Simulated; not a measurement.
# H9NSi2Sn: one molecule under many settings

Aim: run H9NSi2Sn under a spread of inputs, and see what each costs and gives.

Method: the settings change from run to run; program: unnamed code, Gaussian basis.

### Step 1. The molecule

An earlier PBE0-D4 in a triple-zeta def2 set relaxation fixed the geometry. Sn takes a core potential in def2 sets; no spin-orbit term is included.

SMILES `[SiH3][N]([SiH3])[SnH3]`, 13 atoms, charge 0, spin multiplicity 1.

Atoms are counted from 1 here; the program's logs count them from 0.

Bond lengths: Si1–N2 1.727 Å, Si1–H5 1.489 Å, Si1–H6 1.492 Å, Si1–H7 1.487 Å, N2–Si3 1.727 Å, N2–Sn4 2.050 Å, Si3–H8 1.492 Å, Si3–H9 1.489 Å, Si3–H10 1.487 Å, Sn4–H11 1.702 Å, Sn4–H12 1.707 Å, Sn4–H13 1.702 Å. Angles: N2–Si1–H5 109.2°, N2–Si1–H6 113.0°, N2–Si1–H7 109.6°, H5–Si1–H6 107.2°, H5–Si1–H7 109.9°, H6–Si1–H7 107.8°, Si1–N2–Si3 121.5°, Si1–N2–Sn4 118.9°, Si3–N2–Sn4 118.9°, N2–Si3–H8 113.0°, N2–Si3–H9 109.2°, N2–Si3–H10 109.7°, H8–Si3–H9 107.2°, H8–Si3–H10 107.8°, H9–Si3–H10 109.9°, N2–Sn4–H11 106.0°, N2–Sn4–H12 108.8°, N2–Sn4–H13 106.0° and more.

### Step 2. r2SCAN0/def2-SVPD

Set apart from the defaults: D3(BJ) with three-body dispersion, high accuracy.

in.yaml

```yaml
crystal:
  periodic: [false, false, false]
  atoms:
    - {symbol: Si, position_ang: [-0.891994, 1.217087, -0.942865]}
    - {symbol: N, position_ang: [0.077266, 0.111541, -0.037660]}
    - {symbol: Si, position_ang: [1.090608, 0.646823, 1.253740]}
    - {symbol: Sn, position_ang: [-0.184052, -1.901576, -0.324201]}
    - {symbol: H, position_ang: [-1.131683, 0.660001, -2.302598]}
    - {symbol: H, position_ang: [-2.227664, 1.462563, -0.325778]}
    - {symbol: H, position_ang: [-0.191449, 2.524826, -1.048646]}
    - {symbol: H, position_ang: [0.377202, 0.725658, 2.561373]}
    - {symbol: H, position_ang: [2.215521, -0.313607, 1.423707]}
    - {symbol: H, position_ang: [1.623911, 2.000132, 0.943514]}
    - {symbol: H, position_ang: [-0.581082, -2.093887, -1.968020]}
    - {symbol: H, position_ang: [-1.450463, -2.442564, 0.684964]}
    - {symbol: H, position_ang: [1.294480, -2.631598, 0.097270]}
basis:
  gaussian: {orbitals: def2-SVPD}
hamiltonian: {xc: {name: r2SCAN0}, dispersion: d3bjatm}
accuracy: high
output: {forces: true}
```

The run is started by

```
> dft run in.yaml --threads 4 --pin off --events-out ev --progress --plain --max-ram 10444MiB
```

What it wrote:

```text
Functional definition: r2SCAN0
  name "r2SCAN0"
  cite "Bursch, Neugebauer, Ehlert & Grimme, J. Chem. Phys. 156, 134105 (2022) doi:10.1063/5.0086040"
  cite "Furness, Kaplan, Ning, Perdew & Sun, J. Phys. Chem. Lett. 11, 8208 (2020) doi:10.1021/acs.jpclett.0c02405"
  cite "Furness, Kaplan, Ning, Perdew & Sun, J. Phys. Chem. Lett. 11, 9248 (2020) doi:10.1021/acs.jpclett.0c03077"
  parent r2scan
  parameter a = 0.25
  parameter k0 = 0.174
  parameter k1 = 0.065
  parameter a1 = 4.9479
  exchange = (1 - a)*r2scan_x(k0 = k0, k1 = k1, a1 = a1) + a*exact_x
  correlation = r2scan_c
3703 factors; integrals over basis functions are off by at most 3.3e-9 eV
mean field evaluation 1: about -23211.2249 eV, gradient 4.9e1 eV
mean field evaluation 2: about -23199.5469 eV, gradient 8.2e1 eV
mean field evaluation 4: about -23216.0795 eV, gradient 1.8e0 eV
mean field evaluation 8: about -23216.1765 eV, gradient 1.3e-1 eV
mean field evaluation 16: about -23216.1766 eV, gradient 7.0e-6 eV
mean field -23216.17657114 eV, -853.1787524997 hartree, gradient 1.4e-8 eV, S^2 0.000000; 0 other end points of the search recorded, 0 dependent functions left out
the calculation of the forces begins
reference -23216.17657240 eV, -853.1787525459 hartree; 33, 33 occupied and 139, 139 virtual orbitals, 3703 factors
Total energy: -23216.29981691 eV, -853.1832816984 hartree
Atom 0 at    -0.891994     1.217087    -0.942865 Å, force    -0.201212     0.216188    -0.209785 eV/Å
Atom 1 at     0.077266     0.111541    -0.037660 Å, force     0.022651    -0.092178    -0.044259 eV/Å
Atom 2 at     1.090608     0.646823     1.253740 Å, force     0.228161     0.092956     0.265882 eV/Å
Atom 3 at    -0.184052    -1.901576    -0.324201 Å, force    -0.036586    -0.286462    -0.040911 eV/Å
Atom 4 at    -1.131683     0.660001    -2.302598 Å, force    -0.007473     0.009394    -0.016085 eV/Å
Atom 5 at    -2.227664     1.462563    -0.325778 Å, force    -0.018147     0.002277     0.010816 eV/Å
Atom 6 at    -0.191449     2.524826    -1.048646 Å, force    -0.001209     0.014964    -0.007863 eV/Å
Atom 7 at     0.377202     0.725658     2.561373 Å, force    -0.012537     0.001019     0.017240 eV/Å
Atom 8 at     2.215521    -0.313607     1.423707 Å, force     0.016565     0.002484     0.011134 eV/Å
Atom 9 at     1.623911     2.000132     0.943514 Å, force     0.011427     0.011116     0.005545 eV/Å
Atom 10 at    -0.581082    -2.093887    -1.968020 Å, force     0.009524     0.002778     0.039385 eV/Å
Atom 11 at    -1.450463    -2.442564     0.684964 Å, force     0.024975     0.010156    -0.019822 eV/Å
Atom 12 at     1.294480    -2.631598     0.097270 Å, force    -0.036139     0.015307    -0.011277 eV/Å
Dipole moment:    -0.010851    -0.286704    -0.064707 e Å
```

It took 22 s on 4 threads of Arm Neoverse V1, shared host; peak memory 1.2 GiB.

Largest force 0.362 eV/Å, dipole 1.41 D.

### Step 3. PBE-QIDH/def2-TZVPP

Options: unrestricted orbitals.

Edit in.yaml of step 2 so:

```diff
@@ -17,5 +17,5 @@
 basis:
-  gaussian: {orbitals: def2-SVPD}
-hamiltonian: {xc: {name: r2SCAN0}, dispersion: d3bjatm}
-accuracy: high
+  gaussian: {orbitals: def2-TZVPP}
+magnetization: {spin_polarized: true, initial_magnetization: 0}
+hamiltonian: {xc: {name: PBE-QIDH}}
 output: {forces: true}
```

Launched as before.

What it wrote:

```text
Functional definition: PBE-QIDH
  name "PBE-QIDH"
  cite "Brémond, Sancho-García, Pérez-Jiménez & Adamo, J. Chem. Phys. 141, 031101 (2014) doi:10.1063/1.4890314"
  cite "Perdew, Burke & Ernzerhof, Phys. Rev. Lett. 77, 3865 (1996) doi:10.1103/PhysRevLett.77.3865"
  parameter a = 3^(-1/3)
  parameter c = 1/3
  exchange = (1 - a)*pbe_x + a*exact_x
  correlation = (1 - c)*pbe_c + c*(mp2_os + mp2_ss)
1815 factors; integrals over basis functions are off by at most 1.2e-3 eV
mean field evaluation 1: about -23193.9461 eV, gradient 3.3e1 eV
mean field evaluation 2: about -23193.9472 eV, gradient 3.3e1 eV
mean field evaluation 4: about -23198.3021 eV, gradient 2.9e0 eV
mean field evaluation 8: about -23198.3467 eV, gradient 1.1e-1 eV
mean field evaluation 16: about -23198.3468 eV, gradient 2.1e-5 eV
mean field -23198.34682260 eV, -852.5235213264 hartree, gradient 5.1e-6 eV, S^2 0.000000; 0 other end points of the search recorded, 0 dependent functions left out
15 core orbitals not correlated: weight in the atoms' cores, before any rotation towards them, 1.000 or more for the frozen orbitals, at most 0.000 for the correlated occupied ones
reference -23198.34683983 eV, -852.5235219593 hartree; 18, 18 occupied and 258, 258 virtual orbitals, 1815 factors
second order -24.80995264 eV of doubles, -0.00000000 eV of singles
the calculation of the forces begins
Total energy: -23206.61682404 eV, -852.8274382736 hartree
Atom 0 at    -0.891994     1.217087    -0.942865 Å, force    -0.024996     0.035658    -0.035087 eV/Å
Atom 1 at     0.077266     0.111541    -0.037660 Å, force    -0.031723    -0.130274    -0.005018 eV/Å
Atom 2 at     1.090608     0.646823     1.253740 Å, force     0.039128     0.017697     0.035936 eV/Å
Atom 3 at    -0.184052    -1.901576    -0.324201 Å, force     0.012792     0.071592     0.007749 eV/Å
Atom 4 at    -1.131683     0.660001    -2.302598 Å, force     0.025731     0.058365     0.148990 eV/Å
Atom 5 at    -2.227664     1.462563    -0.325778 Å, force     0.145225    -0.028424    -0.067390 eV/Å
Atom 6 at    -0.191449     2.524826    -1.048646 Å, force    -0.078914    -0.142906     0.012620 eV/Å
Atom 7 at     0.377202     0.725658     2.561373 Å, force     0.077201    -0.010005    -0.142766 eV/Å
Atom 8 at     2.215521    -0.313607     1.423707 Å, force    -0.124170     0.102580    -0.018680 eV/Å
Atom 9 at     1.623911     2.000132     0.943514 Å, force    -0.059297    -0.148508     0.036084 eV/Å
Atom 10 at    -0.581082    -2.093887    -1.968020 Å, force     0.049861     0.020339     0.211984 eV/Å
Atom 11 at    -1.450463    -2.442564     0.684964 Å, force     0.161371     0.064778    -0.129461 eV/Å
Atom 12 at     1.294480    -2.631598     0.097270 Å, force    -0.192209     0.089107    -0.054962 eV/Å
Dipole moment:    -0.012698    -0.290749    -0.064101 e Å
```

Run time: 46 s. Hardware: 4 threads of Arm Neoverse V1, shared host; peak memory 1.6 GiB.

Largest force 0.219 eV/Å, dipole 1.43 D, ⟨S²⟩ 0.000.

### Step 4. rPW86-PBE/def2-TZVPD

Options: the search for lower states set to off.

Edit in.yaml of step 3 so:

```diff
@@ -17,5 +17,4 @@
 basis:
-  gaussian: {orbitals: def2-TZVPP}
-magnetization: {spin_polarized: true, initial_magnetization: 0}
-hamiltonian: {xc: {name: PBE-QIDH}}
-output: {forces: true}
+  gaussian: {orbitals: def2-TZVPD}
+hamiltonian: {xc: {name: rPW86-PBE}}
+scf: {lower_state_search: off}
```

Same command.

What it wrote:

```text
Functional definition: rPW86-PBE
  name "rPW86-PBE"
  cite "Murray, Lee & Langreth, J. Chem. Theory Comput. 5, 2754 (2009) doi:10.1021/ct900365q"
  cite "Perdew, Burke & Ernzerhof, Phys. Rev. Lett. 77, 3865 (1996) doi:10.1103/PhysRevLett.77.3865"
  parent pbe
  exchange = rpw86_x
  correlation = pbe_c
these checks for a lower state are left out or cut short: stability, starts, cluster_reference, orbital_swaps, neighbouring_geometries, increment
1592 factors; their error is unknown
mean field evaluation 1: about -23237.4207 eV, gradient 8.2e1 eV
mean field evaluation 2: about -23131.9375 eV, gradient 1.7e2 eV
mean field evaluation 4: about -23250.1126 eV, gradient 1.9e1 eV
mean field evaluation 8: about -23250.7712 eV, gradient 1.7e-1 eV
mean field evaluation 16: about -23250.7523 eV, gradient 2.1e-4 eV
mean field -23250.75227497 eV, -854.4493861793 hartree, gradient 3.3e-6 eV, S^2 0.000000; 0 other end points of the search recorded, 0 dependent functions left out
reference -23250.75244943 eV, -854.4493925905 hartree; 33, 33 occupied and 227, 227 virtual orbitals, 1592 factors
Total energy: -23250.75244943 eV, -854.4493925905 hartree
Checks for a lower state left out: stability, starts, cluster_reference, orbital_swaps, neighbouring_geometries, increment
```

It took 4.4 s on 4 threads of Arm Neoverse V1, shared host; peak memory 0.43 GiB.

### Step 5. B97M-V/def2-mTZVP

This run has a point charge of 0.50 e beside it.

Edit in.yaml of step 4 so:

```diff
@@ -17,4 +17,4 @@
 basis:
-  gaussian: {orbitals: def2-TZVPD}
-hamiltonian: {xc: {name: rPW86-PBE}}
-scf: {lower_state_search: off}
+  gaussian: {orbitals: def2-mTZVP, point_charges: [{charge: 0.50, position_ang: [6.700, -0.212, 0.998]}]}
+hamiltonian: {xc: {name: B97M-V}}
+output: {forces: true}
```

Launched as before.

What it wrote:

```text
Functional definition: B97M-V
  name "B97M-V"
  cite "Mardirossian & Head-Gordon, J. Chem. Phys. 142, 074111 (2015) doi:10.1063/1.4907719"
  cite "Becke, J. Chem. Phys. 107, 8554 (1997) doi:10.1063/1.475007"
  cite "Vydrov & Van Voorhis, J. Chem. Phys. 133, 244103 (2010) doi:10.1063/1.3521275"
  # Of w^i u^j: cxij and so on, Table III.
  parameter cx00 = 1.000
  parameter cx01 = 1.308
  parameter cx02 = 1.901
  parameter cx10 = 0.416
  parameter cx11 = 3.070
  parameter css00 = 1.000
  parameter css02 = -1.855
  parameter css10 = -5.668
  parameter css32 = -20.497
  parameter css42 = -20.364
  parameter cos00 = 1.000
  parameter cos01 = 1.573
  parameter cos03 = -6.298
  parameter cos10 = 2.535
  parameter cos32 = -6.427
  parameter b = 6.0
  parameter c = 0.01
  gx(w, u) = cx00 + cx01*u + cx02*u^2 + (cx10 + cx11*u)*w
  gss(w, u) = css00 + css02*u^2 + css10*w + (css32*w^3 + css42*w^4)*u^2
  gos(w, u) = cos00 + cos01*u + cos03*u^3 + cos10*w + cos32*w^3*u^2
  exchange = spin_sum(e_x_unif_s*gx(b97_w, b97_u_x))
  correlation = spin_sum(e_c_pw_mod_same_spin*gss(b97_w, b97_u_same))
      + integral(e_c_pw_mod_opposite_spin*gos(b97_w_opposite, b97_u_opposite)) + vv10(b, c)
1339 factors; their error is unknown
mean field evaluation 1: about -23210.8855 eV, gradient 6.7e1 eV
mean field evaluation 2: about -23162.6396 eV, gradient 1.4e2 eV
mean field evaluation 4: about -23220.0665 eV, gradient 6.3e0 eV
mean field evaluation 8: about -23220.1942 eV, gradient 3.2e-1 eV
mean field evaluation 16: about -23220.1766 eV, gradient 6.9e-5 eV
mean field -23220.17660027 eV, -853.3257508591 hartree, gradient 1.9e-5 eV, S^2 0.000000; 0 other end points of the search recorded, 0 dependent functions left out
the calculation of the forces begins
reference -23220.17668805 eV, -853.3257540846 hartree; 33, 33 occupied and 93, 93 virtual orbitals, 1339 factors
Total energy: -23220.17668805 eV, -853.3257540846 hartree
Atom 0 at    -0.891994     1.217087    -0.942865 Å, force    -0.095510     0.085535    -0.079868 eV/Å
Atom 1 at     0.077266     0.111541    -0.037660 Å, force     0.249608     0.214523     0.154204 eV/Å
Atom 2 at     1.090608     0.646823     1.253740 Å, force    -0.319290     0.043260    -0.130098 eV/Å
Atom 3 at    -0.184052    -1.901576    -0.324201 Å, force    -0.163266    -0.148862    -0.061221 eV/Å
Atom 4 at    -1.131683     0.660001    -2.302598 Å, force     0.002093    -0.003131     0.001023 eV/Å
Atom 5 at    -2.227664     1.462563    -0.325778 Å, force    -0.012796     0.011499     0.003095 eV/Å
Atom 6 at    -0.191449     2.524826    -1.048646 Å, force     0.009788     0.018174    -0.001971 eV/Å
Atom 7 at     0.377202     0.725658     2.561373 Å, force     0.068760    -0.000322     0.052617 eV/Å
Atom 8 at     2.215521    -0.313607     1.423707 Å, force     0.117374    -0.028894     0.032465 eV/Å
Atom 9 at     1.623911     2.000132     0.943514 Å, force     0.080781     0.015967     0.030644 eV/Å
Atom 10 at    -0.581082    -2.093887    -1.968020 Å, force    -0.025369    -0.029686    -0.197785 eV/Å
Atom 11 at    -1.450463    -2.442564     0.684964 Å, force    -0.133568    -0.078018     0.130853 eV/Å
Atom 12 at     1.294480    -2.631598     0.097270 Å, force     0.235990    -0.101340     0.063894 eV/Å
Dipole moment:    -0.146757    -0.278189    -0.091565 e Å
```

Wall time 8 s (4 threads of Arm Neoverse V1, shared host); peak memory 0.29 GiB.

Largest force 0.363 eV/Å, dipole 1.57 D.

### Step 6. r2SCANh/x2c-TZVPPall

Set apart from the defaults: coordinates scaled by 0.92, a grid of angular degree 23.

in.yaml

```yaml
crystal:
  periodic: [false, false, false]
  atoms:
    - {symbol: Si, position_ang: [-0.820634, 1.119720, -0.867436]}
    - {symbol: N, position_ang: [0.071085, 0.102618, -0.034647]}
    - {symbol: Si, position_ang: [1.003360, 0.595077, 1.153441]}
    - {symbol: Sn, position_ang: [-0.169328, -1.749450, -0.298265]}
    - {symbol: H, position_ang: [-1.041149, 0.607201, -2.118390]}
    - {symbol: H, position_ang: [-2.049451, 1.345558, -0.299715]}
    - {symbol: H, position_ang: [-0.176133, 2.322840, -0.964754]}
    - {symbol: H, position_ang: [0.347026, 0.667605, 2.356464]}
    - {symbol: H, position_ang: [2.038279, -0.288518, 1.309810]}
    - {symbol: H, position_ang: [1.493998, 1.840121, 0.868033]}
    - {symbol: H, position_ang: [-0.534595, -1.926376, -1.810578]}
    - {symbol: H, position_ang: [-1.334426, -2.247159, 0.630167]}
    - {symbol: H, position_ang: [1.190922, -2.421070, 0.089488]}
basis:
  gaussian: {orbitals: x2c-TZVPPall, final_grid: {core_spheres: 8, valence_spheres: 7, degree: 23}}
hamiltonian: {xc: {name: r2SCANh}}
output: {forces: true}
```

Same command.

What it wrote:

```text
Functional definition: r2SCANh
  name "r2SCANh"
  cite "Bursch, Neugebauer, Ehlert & Grimme, J. Chem. Phys. 156, 134105 (2022) doi:10.1063/5.0086040"
  cite "Furness, Kaplan, Ning, Perdew & Sun, J. Phys. Chem. Lett. 11, 8208 (2020) doi:10.1021/acs.jpclett.0c02405"
  cite "Furness, Kaplan, Ning, Perdew & Sun, J. Phys. Chem. Lett. 11, 9248 (2020) doi:10.1021/acs.jpclett.0c03077"
  parent r2scan
  parameter a = 0.1
  parameter k0 = 0.174
  parameter k1 = 0.065
  parameter a1 = 4.9479
  exchange = (1 - a)*r2scan_x(k0 = k0, k1 = k1, a1 = a1) + a*exact_x
  correlation = r2scan_c
1911 factors; their error is unknown
mean field evaluation 1: about -185488.9243 eV, gradient 7.0e1 eV
mean field evaluation 2: about -185464.2788 eV, gradient 1.2e2 eV
mean field evaluation 4: about -185497.7663 eV, gradient 4.8e0 eV
mean field evaluation 8: about -185497.7947 eV, gradient 4.9e-2 eV
mean field evaluation 16: about -185497.9510 eV, gradient 2.1e-5 eV
mean field -185497.95104829 eV, -6816.9239659973 hartree, gradient 2.1e-5 eV, S^2 0.000000; 0 other end points of the search recorded, 0 dependent functions left out
the calculation of the forces begins
reference -185497.95106189 eV, -6816.9239664971 hartree; 47, 47 occupied and 254, 254 virtual orbitals, 1911 factors
Total energy: -185497.95106189 eV, -6816.9239664971 hartree
Relativity: scalar
Atom 0 at    -0.820634     1.119720    -0.867436 Å, force    -1.386807     1.664653    -1.353160 eV/Å
Atom 1 at     0.071085     0.102618    -0.034647 Å, force     0.328062    -0.664897    -0.468956 eV/Å
Atom 2 at     1.003360     0.595077     1.153441 Å, force     1.525110     0.829346     1.873396 eV/Å
Atom 3 at    -0.169328    -1.749450    -0.298265 Å, force    -0.304607    -2.469489    -0.364936 eV/Å
Atom 4 at    -1.041149     0.607201    -2.118390 Å, force    -0.510828    -0.910456    -2.530170 eV/Å
Atom 5 at    -2.049451     1.345558    -0.299715 Å, force    -2.459527     0.476816     1.085480 eV/Å
Atom 6 at    -0.176133     2.322840    -0.964754 Å, force     1.195963     2.459939    -0.260682 eV/Å
Atom 7 at     0.347026     0.667605     2.356464 Å, force    -1.259117     0.154214     2.417876 eV/Å
Atom 8 at     2.038279    -0.288518     1.309810 Å, force     2.116195    -1.685280     0.413918 eV/Å
Atom 9 at     1.493998     1.840121     0.868033 Å, force     1.046279     2.498024    -0.462844 eV/Å
Atom 10 at    -0.534595    -1.926376    -1.810578 Å, force    -0.614156    -0.349554    -2.532471 eV/Å
Atom 11 at    -1.334426    -2.247159     0.630167 Å, force    -1.940520    -0.827783     1.547025 eV/Å
Atom 12 at     1.190922    -2.421070     0.089488 Å, force     2.263953    -1.175532     0.635526 eV/Å
Dipole moment:    -0.003377    -0.261609    -0.064980 e Å
```

It took 11 s on 4 threads of Arm Neoverse V1, shared host; peak memory 1.3 GiB.

Largest force 2.748 eV/Å, dipole 1.29 D.

### Step 7. PBE0/def2-mTZVPP

Set apart from the defaults: unrestricted orbitals, D3(BJ) with three-body dispersion.

in.yaml

```yaml
crystal:
  periodic: [false, false, false]
  atoms:
    - {symbol: Si, position_ang: [-0.891994, 1.217087, -0.942865]}
    - {symbol: N, position_ang: [0.077266, 0.111541, -0.037660]}
    - {symbol: Si, position_ang: [1.090608, 0.646823, 1.253740]}
    - {symbol: Sn, position_ang: [-0.184052, -1.901576, -0.324201]}
    - {symbol: H, position_ang: [-1.131683, 0.660001, -2.302598]}
    - {symbol: H, position_ang: [-2.227664, 1.462563, -0.325778]}
    - {symbol: H, position_ang: [-0.191449, 2.524826, -1.048646]}
    - {symbol: H, position_ang: [0.377202, 0.725658, 2.561373]}
    - {symbol: H, position_ang: [2.215521, -0.313607, 1.423707]}
    - {symbol: H, position_ang: [1.623911, 2.000132, 0.943514]}
    - {symbol: H, position_ang: [-0.581082, -2.093887, -1.968020]}
    - {symbol: H, position_ang: [-1.450463, -2.442564, 0.684964]}
    - {symbol: H, position_ang: [1.294480, -2.631598, 0.097270]}
basis:
  gaussian: {orbitals: def2-mTZVPP}
magnetization: {spin_polarized: true, initial_magnetization: 0}
hamiltonian: {xc: {name: PBE0}, dispersion: d3bjatm}
output: {forces: true}
```

Launched as before.

What it wrote:

```text
Functional definition: PBE0
  name "PBE0"
  cite "Adamo & Barone, J. Chem. Phys. 110, 6158 (1999) doi:10.1063/1.478522"
  cite "Perdew, Burke & Ernzerhof, Phys. Rev. Lett. 77, 3865 (1996) doi:10.1103/PhysRevLett.77.3865"
  parent pbe
  parameter a = 0.25
  parameter kappa = 0.804
  parameter beta = 0.06672455060314922
  exchange = (1 - a)*pbe_x(kappa = kappa, mu = beta*pi^2/3) + a*exact_x
  correlation = pbe_c(beta = beta)
1577 factors; integrals over basis functions are off by at most 1.3e-3 eV
mean field evaluation 1: about -23207.8166 eV, gradient 4.6e1 eV
mean field evaluation 2: about -23180.7710 eV, gradient 8.2e1 eV
mean field evaluation 4: about -23215.9172 eV, gradient 1.9e0 eV
mean field evaluation 8: about -23215.9341 eV, gradient 8.5e-2 eV
mean field -23215.93417782 eV, -853.1698447097 hartree, gradient 1.8e-5 eV, S^2 0.000000; 0 other end points of the search recorded, 0 dependent functions left out
the calculation of the forces begins
reference -23215.93422709 eV, -853.1698465202 hartree; 33, 33 occupied and 126, 126 virtual orbitals, 1577 factors
Total energy: -23216.25333086 eV, -853.1815733676 hartree
Atom 0 at    -0.891994     1.217087    -0.942865 Å, force    -0.077673     0.065968    -0.053968 eV/Å
Atom 1 at     0.077266     0.111541    -0.037660 Å, force     0.026992     0.033306    -0.015531 eV/Å
Atom 2 at     1.090608     0.646823     1.253740 Å, force     0.057604     0.027561     0.096011 eV/Å
Atom 3 at    -0.184052    -1.901576    -0.324201 Å, force    -0.020822    -0.101375    -0.006953 eV/Å
Atom 4 at    -1.131683     0.660001    -2.302598 Å, force     0.003926     0.005251     0.005753 eV/Å
Atom 5 at    -2.227664     1.462563    -0.325778 Å, force     0.007927     0.002554    -0.006525 eV/Å
Atom 6 at    -0.191449     2.524826    -1.048646 Å, force    -0.000748    -0.005980    -0.000450 eV/Å
Atom 7 at     0.377202     0.725658     2.561373 Å, force     0.007795     0.002620    -0.006581 eV/Å
Atom 8 at     2.215521    -0.313607     1.423707 Å, force    -0.003733     0.007580    -0.002552 eV/Å
Atom 9 at     1.623911     2.000132     0.943514 Å, force    -0.000937    -0.006100    -0.000908 eV/Å
Atom 10 at    -0.581082    -2.093887    -1.968020 Å, force     0.000661    -0.009268     0.002309 eV/Å
Atom 11 at    -1.450463    -2.442564     0.684964 Å, force     0.003643    -0.013808    -0.006741 eV/Å
Atom 12 at     1.294480    -2.631598     0.097270 Å, force    -0.004635    -0.008308    -0.003864 eV/Å
Dipole moment:    -0.015083    -0.264998    -0.055263 e Å
```

Run time: 5.5 s. Hardware: 4 threads of Arm Neoverse V1, shared host; peak memory 0.64 GiB.

Largest force 0.115 eV/Å, dipole 1.30 D, ⟨S²⟩ 0.000.

(Continued in part 2 of 2.)
